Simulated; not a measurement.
**BN: a line through a two-coordinate scan**

Aim: follow the energy of BN (R3m, No. 160; 2 atoms in the cell) along one coordinate, lattice constant a (and b), with the other held at lattice constant c = 8.676 Å.

Method: DFT LDA+D3(BJ), scalar-relativistic, plane waves, PAW.

17 further runs of the same task are left out: 17 set aside as unsound or not needed.

**1. Starting point**

The structure is trigonal, space group R3m (No. 160). Conventional cell: a = 2.482 Å, b = 2.482 Å, c = 8.945 Å, α = 90.00°, β = 90.00°, γ = 120.00°. B (site symmetry 3m) has 3 N at 1.43 Å as nearest neighbours. N (site symmetry 3m) is surrounded by 3 B at 1.43 Å.

Structure file:

```cif
data_structure
_symmetry_space_group_name_H-M 'P 1'
_symmetry_Int_Tables_number 1
_cell_length_a 3.3082
_cell_length_b 3.3082
_cell_length_c 3.3082
_cell_angle_alpha 44.074
_cell_angle_beta 44.074
_cell_angle_gamma 44.074
_cell_volume 15.91
loop_
_atom_site_label
_atom_site_type_symbol
_atom_site_fract_x
_atom_site_fract_y
_atom_site_fract_z
_atom_site_occupancy
B1 B 0.00004 0.00004 0.00004 1
N1 N 0.33239 0.33239 0.33239 1
```

It goes back to an entry of the Materials Project, which need not be the stable form.

This cell was relaxed beforehand with the same method: volume 7.96 Å³/atom, gap on the mesh 3.78 eV.

**2. Plan of the line**

The energy is mapped over the lattice constants a and c of the conventional cell.

- lattice constant a (and b): 7 values from 2.408 to 2.557 Å
- lattice constant c: 7 values from 8.140 to 9.750 Å

Nothing else is relaxed (fractional coordinates fixed). Energies count from the relaxed crystal. Points are written as (first, second).

**3. Point (2.408 Å, 8.676 Å)**

File input.yaml:

```yaml
crystal:
  lattice:
    - [1.204, 0.6951297241, 2.8921333333]
    - [-1.204, 0.6951297241, 2.8921333333]
    - [0.0, -1.3902594482, 2.8921333333]
  atoms:
    - { symbol: B, position: [3.84556e-05, 3.84556e-05, 3.84556e-05] }
    - { symbol: "N", position: [0.3323945444, 0.3323945444, 0.3323945444] }
basis:
  ecutwfc: 520.0
kpoints:
  mp_grid: { grid: [12, 12, 12] }
hamiltonian:
  xc: lda
  dispersion: d3bj
scf:
  occupations: { method: gaussian, width: 0.05 }
output:
  forces: true
  stress: true
  eigenvalues: true
```

On the command line:

```sh
dft run input.yaml --threads 1 --pin off --max-ram 2048MiB --backend cpu --events-out ev --progress --plain --runs-dir out
```

The program printed:

```text
Warning: the engine holds no damping parameters fitted to this dispersion correction and functional, so the run takes those fitted to pbe (hamiltonian.dispersion, under Limitations)
Warning: RAYON_NUM_THREADS=1 ignored (pool sized by the plan → 1); use --threads N
Engine: dft, x86_64-unknown-linux-gnu
Pseudopotentials: kind: paw
Pseudopotential: B, paw, valence charge 3, recommended cutoff 420 eV (normal), B.paw
Pseudopotential: N, paw, valence charge 5, recommended cutoff 420 eV (normal), N.paw
Functional definition: SPW92
  exchange = slater_x
  correlation = pw_c
Crystal: 2 atoms, lattice volume = 14.523 Å³
Basis set: ecut = 520 eV, 395 PW (Γ)
Bands: 8, of which v1, the nominal top of the filled ones, is band 4 counted from 1 (3 counted from 0)
Symmetry: 6 space group operations
Space group: R3m (ITA 160), of the structure as read, at distance tolerance 2.4e-5 Å
k-points: 189 of 1728 (time reversal used)
Non-local potential: B, projectors of the file, l = 0: 2, l = 1: 2, l = 2: 1
Non-local potential: N, projectors of the file, l = 0: 2, l = 1: 2, l = 2: 1
PAW form: soft (Blöchl's): semilocal exchange-correlation on the pseudo side does not see the compensation charge
PAW frozen core: B, regenerated for the run's functional, and the local potential with it (the file was generated under x = pbe(κ = 0.804, μ = 0.2195149727645171), c = pbe(β = 0.06672455060314922))
PAW frozen core: N, regenerated for the run's functional, and the local potential with it (the file was generated under x = pbe(κ = 0.804, μ = 0.2195149727645171), c = pbe(β = 0.06672455060314922))
PAW one-centre angular grid: B, 110 points (default); XC on 64 Gauss nodes
PAW one-centre angular grid: N, 110 points (default); XC on 64 Gauss nodes
Initial density: superposition of atomic densities (neutral atoms: chi_scale 0, normalization atom), corrected by the library's trained network
Initial wavefunctions: pseudopotential atomic-orbital guess
Functional: x = slater, c = lda
SCF iter   1: F=—  HF=-526.545036 eV  |F-HF|=—  |Δ(HF+E_count)|=         —  Δρ=8.43e-3  dr2=8.43e-3  ethr=1.77e-3  ⟨swp⟩=4.4  Hψ=9930  notcnv=0
preconditioner: auto → none  [insulator: Δε(μ)=3.752 eV  Ē_g=20.020 eV  σ=0.050 eV  W_gap=1.00  n_scr=2 (ndim 8)  ℏωp=27.6 eV  f_vac=0.000  D(μ)=0.00/eV (n_scr^D=0)  ε∞_Penn≈2.9]
SCF iter   2: F=—  HF=-526.543139 eV  |F-HF|=—  |Δ(HF+E_count)|=   1.90e-3  Δρ=3.73e-3  dr2=6.93e-4  ethr=1.05e-4  ⟨swp⟩=2.3  Hψ=3828  notcnv=0
SCF iter   3: F=—  HF=-526.542957 eV  |F-HF|=—  |Δ(HF+E_count)|=   1.82e-4  Δρ=1.54e-3  dr2=1.16e-4  ethr=8.66e-6  ⟨swp⟩=2.7  Hψ=2401  notcnv=0
SCF iter   4: F=—  HF=-526.542937 eV  |F-HF|=—  |Δ(HF+E_count)|=   1.99e-5  Δρ=4.45e-4  dr2=1.04e-5  ethr=1.45e-6  ⟨swp⟩=1.0  Hψ=1512  notcnv=0
SCF iter   5: F=—  HF=-526.542936 eV  |F-HF|=—  |Δ(HF+E_count)|=   1.62e-6  Δρ=6.25e-5  dr2=2.20e-7  ethr=1.30e-7  ⟨swp⟩=1.2  Hψ=1634  notcnv=0
SCF iter   6: F=-526.542936 eV  HF=-526.542936 eV  |F-HF|=9.46e-10  |Δ(HF+E_count)|=   8.44e-9  Δρ=5.62e-6  dr2=1.91e-9  ethr=1.25e-9  ⟨swp⟩=5.1  Hψ=7515  notcnv=0
SCF 1 converged in 6 iterations: F = -526.542936 eV  dr2 = 1.91e-9
SCF converged after 6 iterations
Free energy (F): -526.542936 eV
Harris-Foulkes:  -526.542936 eV  (|F-HF|=9.46e-10)
Internal energy: -526.542936 eV  (E = F + TS)
E sigma→0 (E₀):  -526.542936 eV
Fermi energy:    8.830329 eV
--- Per-component energies (eV) ---
  E_band       = -4.266464
  E_kinetic    = 189.378184
  E_local      = -291.959939  (includes V_loc(G=0)·N_el)
  E_nonlocal   = 61.567125
  E_hartree    = 88.877651
  E_xc         = -92.737990
  E_vxc        = -115.706582  (∫ρ·V_xc dr)
  E_paw        = -192.622903  (= ΣΔE_a)
  E_vpaw       = -25.300221  (= ΣTr[D̂ρ^β])
  E_aug_tail   = 0.000006  (compensation charges beyond the density's cutoff)
  E_ewald      = -288.813796
  E_disp       = -0.357153  (pairwise vdW)
  E_core_change = 0.125878  (= ΣΔE_core)
  E_smearing   = -0.000000  (= −TS)
  E_closure    = -0.000000  (closes the sum)
  Σ components = -526.542936   (vs F -526.542936, Δ=0.00e0)
--- Forces (eV/Å), atoms counted from 1 ---
  atom   1  B      0.00000000     0.00000000     0.02730928
  atom   2  N      0.00000000     0.00000000    -0.02724489
  max |Σ_I F_I| component: 6.44e-5 eV/Å
--- Stress (GPa, compression-positive) ---
       45.732422       0.000000       0.000000
        0.000000      45.732422       0.000000
       -0.000000       0.000000       2.499932
  P = ⅓ Tr σ = 31.3216 GPa (313.216 kbar)
--- Band table (eV; the first three rows and the last of 189) ---
  k-point 0: bands = ["-11.7163", "3.0465", "5.7014", "5.7014", "13.0256", "19.4432", "19.4432", "21.3460"]
  k-point 1: bands = ["-11.5605", "3.1815", "5.1110", "5.4139", "13.3274", "19.3720", "20.0987", "20.8067"]
  k-point 2: bands = ["-11.1007", "3.4785", "3.7162", "4.7171", "14.1126", "19.0165", "19.6626", "21.8785"]
  k-point 188: bands = ["-10.9259", "-0.8389", "5.6380", "5.6380", "19.0568", "19.2436", "19.2436", "21.9796"]
```

It took 3.2 s on 1 thread of AMD EPYC 7R43 (Zen 3), shared host; peak memory 0.37 GiB.

On the map this point reads 63 meV/atom.

**4. Grid point (2.433 Å, 8.676 Å)**

input.yaml: that of step 3 with these lines changed.

```diff
@@ -2,5 +2,5 @@
   lattice:
-    - [1.204, 0.6951297241, 2.8921333333]
-    - [-1.204, 0.6951297241, 2.8921333333]
-    - [0.0, -1.3902594482, 2.8921333333]
+    - [1.2164, 0.7022888674, 2.8921333333]
+    - [-1.2164, 0.7022888674, 2.8921333333]
+    - [0.0, -1.4045777349, 2.8921333333]
   atoms:
```

On the command line:

```sh
dft run input.yaml --threads 1 --pin off --max-ram 2048MiB --backend cpu --events-out ev --progress --plain --runs-dir out
```

The program printed:

```text
[... 32 lines left out ...]
SCF 1 converged in 6 iterations: F = -526.612431 eV  dr2 = 2.47e-9
SCF converged after 6 iterations
Free energy (F): -526.612431 eV
Harris-Foulkes:  -526.612431 eV  (|F-HF|=1.59e-9)
Internal energy: -526.612431 eV  (E = F + TS)
E sigma→0 (E₀):  -526.612431 eV
Fermi energy:    8.597352 eV
--- Per-component energies (eV) ---
  E_band       = -5.356490
  E_kinetic    = 187.714022
  E_local      = -289.682478  (includes V_loc(G=0)·N_el)
  E_nonlocal   = 61.125376
  E_hartree    = 87.876281
  E_xc         = -92.347230
  E_vxc        = -115.206532  (∫ρ·V_xc dr)
  E_paw        = -192.394642  (= ΣΔE_a)
  E_vpaw       = -25.058900  (= ΣTr[D̂ρ^β])
  E_aug_tail   = 0.000006  (compensation charges beyond the density's cutoff)
  E_ewald      = -288.678393
  E_disp       = -0.351251  (pairwise vdW)
  E_core_change = 0.125878  (= ΣΔE_core)
  E_smearing   = -0.000000  (= −TS)
  E_closure    = -0.000000  (closes the sum)
  Σ components = -526.612431   (vs F -526.612431, Δ=0.00e0)
--- Forces (eV/Å), atoms counted from 1 ---
  atom   1  B      0.00000000    -0.00000000     0.03188245
  atom   2  N      0.00000000     0.00000000    -0.03180762
  max |Σ_I F_I| component: 7.48e-5 eV/Å
--- Stress (GPa, compression-positive) ---
       28.715714      -0.000000      -0.000000
        0.000000      28.715714       0.000000
        0.000000       0.000000       2.435609
  P = ⅓ Tr σ = 19.9557 GPa (199.557 kbar)
--- Band table (eV; the first three rows and the last of 189) ---
  k-point 0: bands = ["-11.7442", "3.0232", "5.4462", "5.4462", "12.8235", "18.9617", "18.9617", "20.7370"]
  k-point 1: bands = ["-11.5914", "3.1521", "4.8637", "5.1683", "13.1250", "18.8845", "19.5976", "20.2247"]
  k-point 2: bands = ["-11.1405", "3.3157", "3.6070", "4.4936", "13.8988", "18.5050", "19.1589", "21.3247"]
  k-point 188: bands = ["-10.9489", "-0.8857", "5.3798", "5.3798", "18.6470", "18.7560", "18.7560", "21.1702"]
```

It took 3.2 s on 1 thread of AMD EPYC 7R43 (Zen 3), shared host; peak memory 0.36 GiB.

On the map this point reads 28 meV/atom.

**5. The run at (2.458 Å, 8.676 Å)**

input.yaml: that of step 4 with these lines changed.

```diff
@@ -2,5 +2,5 @@
   lattice:
-    - [1.2164, 0.7022888674, 2.8921333333]
-    - [-1.2164, 0.7022888674, 2.8921333333]
-    - [0.0, -1.4045777349, 2.8921333333]
+    - [1.2288, 0.7094480108, 2.8921333333]
+    - [-1.2288, 0.7094480108, 2.8921333333]
+    - [0.0, -1.4188960216, 2.8921333333]
   atoms:
```

On the command line:

```sh
dft run input.yaml --threads 1 --pin off --max-ram 2048MiB --backend cpu --events-out ev --progress --plain --runs-dir out
```

The program printed:

```text
[... 32 lines left out ...]
SCF 1 converged in 6 iterations: F = -526.652263 eV  dr2 = 2.99e-9
SCF converged after 6 iterations
Free energy (F): -526.652263 eV
Harris-Foulkes:  -526.652263 eV  (|F-HF|=1.93e-9)
Internal energy: -526.652263 eV  (E = F + TS)
E sigma→0 (E₀):  -526.652263 eV
Fermi energy:    8.370687 eV
--- Per-component energies (eV) ---
  E_band       = -6.411386
  E_kinetic    = 186.101285
  E_local      = -287.554085  (includes V_loc(G=0)·N_el)
  E_nonlocal   = 60.713314
  E_hartree    = 86.935693
  E_xc         = -91.963219
  E_vxc        = -114.714758  (∫ρ·V_xc dr)
  E_paw        = -192.176404  (= ΣΔE_a)
  E_vpaw       = -24.827907  (= ΣTr[D̂ρ^β])
  E_aug_tail   = 0.000007  (compensation charges beyond the density's cutoff)
  E_ewald      = -288.490040
  E_disp       = -0.344692  (pairwise vdW)
  E_core_change = 0.125878  (= ΣΔE_core)
  E_smearing   = -0.000000  (= −TS)
  E_closure    = 0.000000  (closes the sum)
  Σ components = -526.652263   (vs F -526.652263, Δ=0.00e0)
--- Forces (eV/Å), atoms counted from 1 ---
  atom   1  B     -0.00000000    -0.00000000     0.03728249
  atom   2  N     -0.00000000     0.00000000    -0.03721446
  max |Σ_I F_I| component: 6.80e-5 eV/Å
--- Stress (GPa, compression-positive) ---
       13.604973      -0.000000      -0.000000
       -0.000000      13.604973       0.000000
       -0.000000       0.000000       2.393676
  P = ⅓ Tr σ = 9.8679 GPa (98.679 kbar)
--- Band table (eV; the first three rows and the last of 189) ---
  k-point 0: bands = ["-11.7701", "2.9988", "5.2000", "5.2000", "12.6160", "18.4930", "18.4930", "20.1457"]
  k-point 1: bands = ["-11.6203", "3.1216", "4.6249", "4.9313", "12.9175", "18.4102", "19.1097", "19.6597"]
  k-point 2: bands = ["-11.1781", "3.1220", "3.5360", "4.2779", "13.6802", "18.0076", "18.6712", "20.7858"]
  k-point 188: bands = ["-10.9701", "-0.9320", "5.1305", "5.1305", "18.2359", "18.2812", "18.2812", "20.3798"]
```

It took 3.2 s on 1 thread of AMD EPYC 7R43 (Zen 3), shared host; peak memory 0.37 GiB.

On the map this point reads 8 meV/atom.

**6. Grid point (2.482 Å, 8.676 Å)**

input.yaml: that of step 5 with these lines changed.

```diff
@@ -2,5 +2,5 @@
   lattice:
-    - [1.2288, 0.7094480108, 2.8921333333]
-    - [-1.2288, 0.7094480108, 2.8921333333]
-    - [0.0, -1.4188960216, 2.8921333333]
+    - [1.2412302745, 0.7166246331, 2.8921333333]
+    - [-1.2412302745, 0.7166246331, 2.8921333333]
+    - [0.0, -1.4332492662, 2.8921333333]
   atoms:
```

On the command line:

```sh
dft run input.yaml --threads 1 --pin off --max-ram 2048MiB --backend cpu --events-out ev --progress --plain --runs-dir out
```

The program printed:

```text
Warning: the engine holds no damping parameters fitted to this dispersion correction and functional, so the run takes those fitted to pbe (hamiltonian.dispersion, under Limitations)
Warning: RAYON_NUM_THREADS=1 ignored (pool sized by the plan → 1); use --threads N
Engine: dft, x86_64-unknown-linux-gnu
Pseudopotentials: kind: paw
Pseudopotential: B, paw, valence charge 3, recommended cutoff 420 eV (normal), B.paw
Pseudopotential: N, paw, valence charge 5, recommended cutoff 420 eV (normal), N.paw
Functional definition: SPW92
  exchange = slater_x
  correlation = pw_c
Crystal: 2 atoms, lattice volume = 15.435 Å³
Basis set: ecut = 520 eV, 395 PW (Γ)
Bands: 8, of which v1, the nominal top of the filled ones, is band 4 counted from 1 (3 counted from 0)
Symmetry: 6 space group operations
Space group: R3m (ITA 160), of the structure as read, at distance tolerance 2.5e-5 Å
k-points: 189 of 1728 (time reversal used)
Non-local potential: B, projectors of the file, l = 0: 2, l = 1: 2, l = 2: 1
Non-local potential: N, projectors of the file, l = 0: 2, l = 1: 2, l = 2: 1
PAW form: soft (Blöchl's): semilocal exchange-correlation on the pseudo side does not see the compensation charge
PAW frozen core: B, regenerated for the run's functional, and the local potential with it (the file was generated under x = pbe(κ = 0.804, μ = 0.2195149727645171), c = pbe(β = 0.06672455060314922))
PAW frozen core: N, regenerated for the run's functional, and the local potential with it (the file was generated under x = pbe(κ = 0.804, μ = 0.2195149727645171), c = pbe(β = 0.06672455060314922))
PAW one-centre angular grid: B, 110 points (default); XC on 64 Gauss nodes
PAW one-centre angular grid: N, 110 points (default); XC on 64 Gauss nodes
Initial density: superposition of atomic densities (neutral atoms: chi_scale 0, normalization atom), corrected by the library's trained network
Initial wavefunctions: pseudopotential atomic-orbital guess
Functional: x = slater, c = lda
SCF iter   1: F=—  HF=-526.667357 eV  |F-HF|=—  |Δ(HF+E_count)|=         —  Δρ=8.92e-3  dr2=9.52e-3  ethr=1.77e-3  ⟨swp⟩=4.2  Hψ=9884  notcnv=0
preconditioner: auto → none  [insulator: Δε(μ)=3.578 eV  Ē_g=19.124 eV  σ=0.050 eV  W_gap=1.00  n_scr=2 (ndim 8)  ℏωp=26.7 eV  f_vac=0.000  D(μ)=0.00/eV (n_scr^D=0)  ε∞_Penn≈3.0]
SCF iter   2: F=—  HF=-526.665373 eV  |F-HF|=—  |Δ(HF+E_count)|=   1.98e-3  Δρ=4.03e-3  dr2=9.93e-4  ethr=1.19e-4  ⟨swp⟩=2.3  Hψ=3804  notcnv=0
SCF iter   3: F=—  HF=-526.665098 eV  |F-HF|=—  |Δ(HF+E_count)|=   2.75e-4  Δρ=1.68e-3  dr2=1.63e-4  ethr=1.24e-5  ⟨swp⟩=2.6  Hψ=2332  notcnv=0
SCF iter   4: F=—  HF=-526.665068 eV  |F-HF|=—  |Δ(HF+E_count)|=   3.08e-5  Δρ=3.83e-4  dr2=8.72e-6  ethr=2.04e-6  ⟨swp⟩=1.0  Hψ=1512  notcnv=0
SCF iter   5: F=—  HF=-526.665066 eV  |F-HF|=—  |Δ(HF+E_count)|=   1.94e-6  Δρ=4.27e-5  dr2=1.27e-7  ethr=1.09e-7  ⟨swp⟩=1.3  Hψ=1688  notcnv=0
SCF iter   6: F=-526.665066 eV  HF=-526.665066 eV  |F-HF|=1.41e-9  |Δ(HF+E_count)|=   1.44e-8  Δρ=6.09e-6  dr2=2.38e-9  ethr=1.25e-9  ⟨swp⟩=5.0  Hψ=7119  notcnv=0
SCF 1 converged in 6 iterations: F = -526.665066 eV  dr2 = 2.38e-9
SCF converged after 6 iterations
Free energy (F): -526.665066 eV
Harris-Foulkes:  -526.665066 eV  (|F-HF|=1.41e-9)
Internal energy: -526.665066 eV  (E = F + TS)
E sigma→0 (E₀):  -526.665066 eV
Fermi energy:    8.149004 eV
--- Per-component energies (eV) ---
  E_band       = -7.435337
  E_kinetic    = 184.534773
  E_local      = -285.563416  (includes V_loc(G=0)·N_el)
  E_nonlocal   = 60.328392
  E_hartree    = 86.050898
  E_xc         = -91.585063
  E_vxc        = -114.230132  (∫ρ·V_xc dr)
  E_paw        = -191.967182  (= ΣΔE_a)
  E_vpaw       = -24.606212  (= ΣTr[D̂ρ^β])
  E_aug_tail   = 0.000008  (compensation charges beyond the density's cutoff)
  E_ewald      = -288.251358
  E_disp       = -0.337996  (pairwise vdW)
  E_core_change = 0.125878  (= ΣΔE_core)
  E_smearing   = -0.000000  (= −TS)
  E_closure    = 0.000000  (closes the sum)
  Σ components = -526.665066   (vs F -526.665066, Δ=0.00e0)
--- Forces (eV/Å), atoms counted from 1 ---
  atom   1  B      0.00000000     0.00000000     0.04352370
  atom   2  N     -0.00000000    -0.00000000    -0.04348089
  max |Σ_I F_I| component: 4.28e-5 eV/Å
--- Stress (GPa, compression-positive) ---
       -0.013532       0.000000       0.000000
        0.000000      -0.013532      -0.000000
        0.000000      -0.000000       2.348930
  P = ⅓ Tr σ = 0.7740 GPa (7.740 kbar)
--- Band table (eV; the first three rows and the last of 189) ---
  k-point 0: bands = ["-11.7944", "2.9734", "4.9619", "4.9619", "12.4016", "18.0353", "18.0353", "19.5699"]
  k-point 1: bands = ["-11.6474", "3.0902", "4.3939", "4.7020", "12.7036", "17.9474", "18.6336", "19.1099"]
  k-point 2: bands = ["-11.2139", "2.9219", "3.4776", "4.0692", "13.4555", "17.5226", "18.1982", "20.2602"]
  k-point 188: bands = ["-10.9898", "-0.9779", "4.8892", "4.8892", "17.8176", "17.8176", "17.8239", "19.6068"]
```

It took 4 s on 1 thread of AMD EPYC 7R43 (Zen 3), shared host; peak memory 0.37 GiB.

Energy on the map's scale: 1.7 meV/atom.

(Continued in part 2 of 2.)
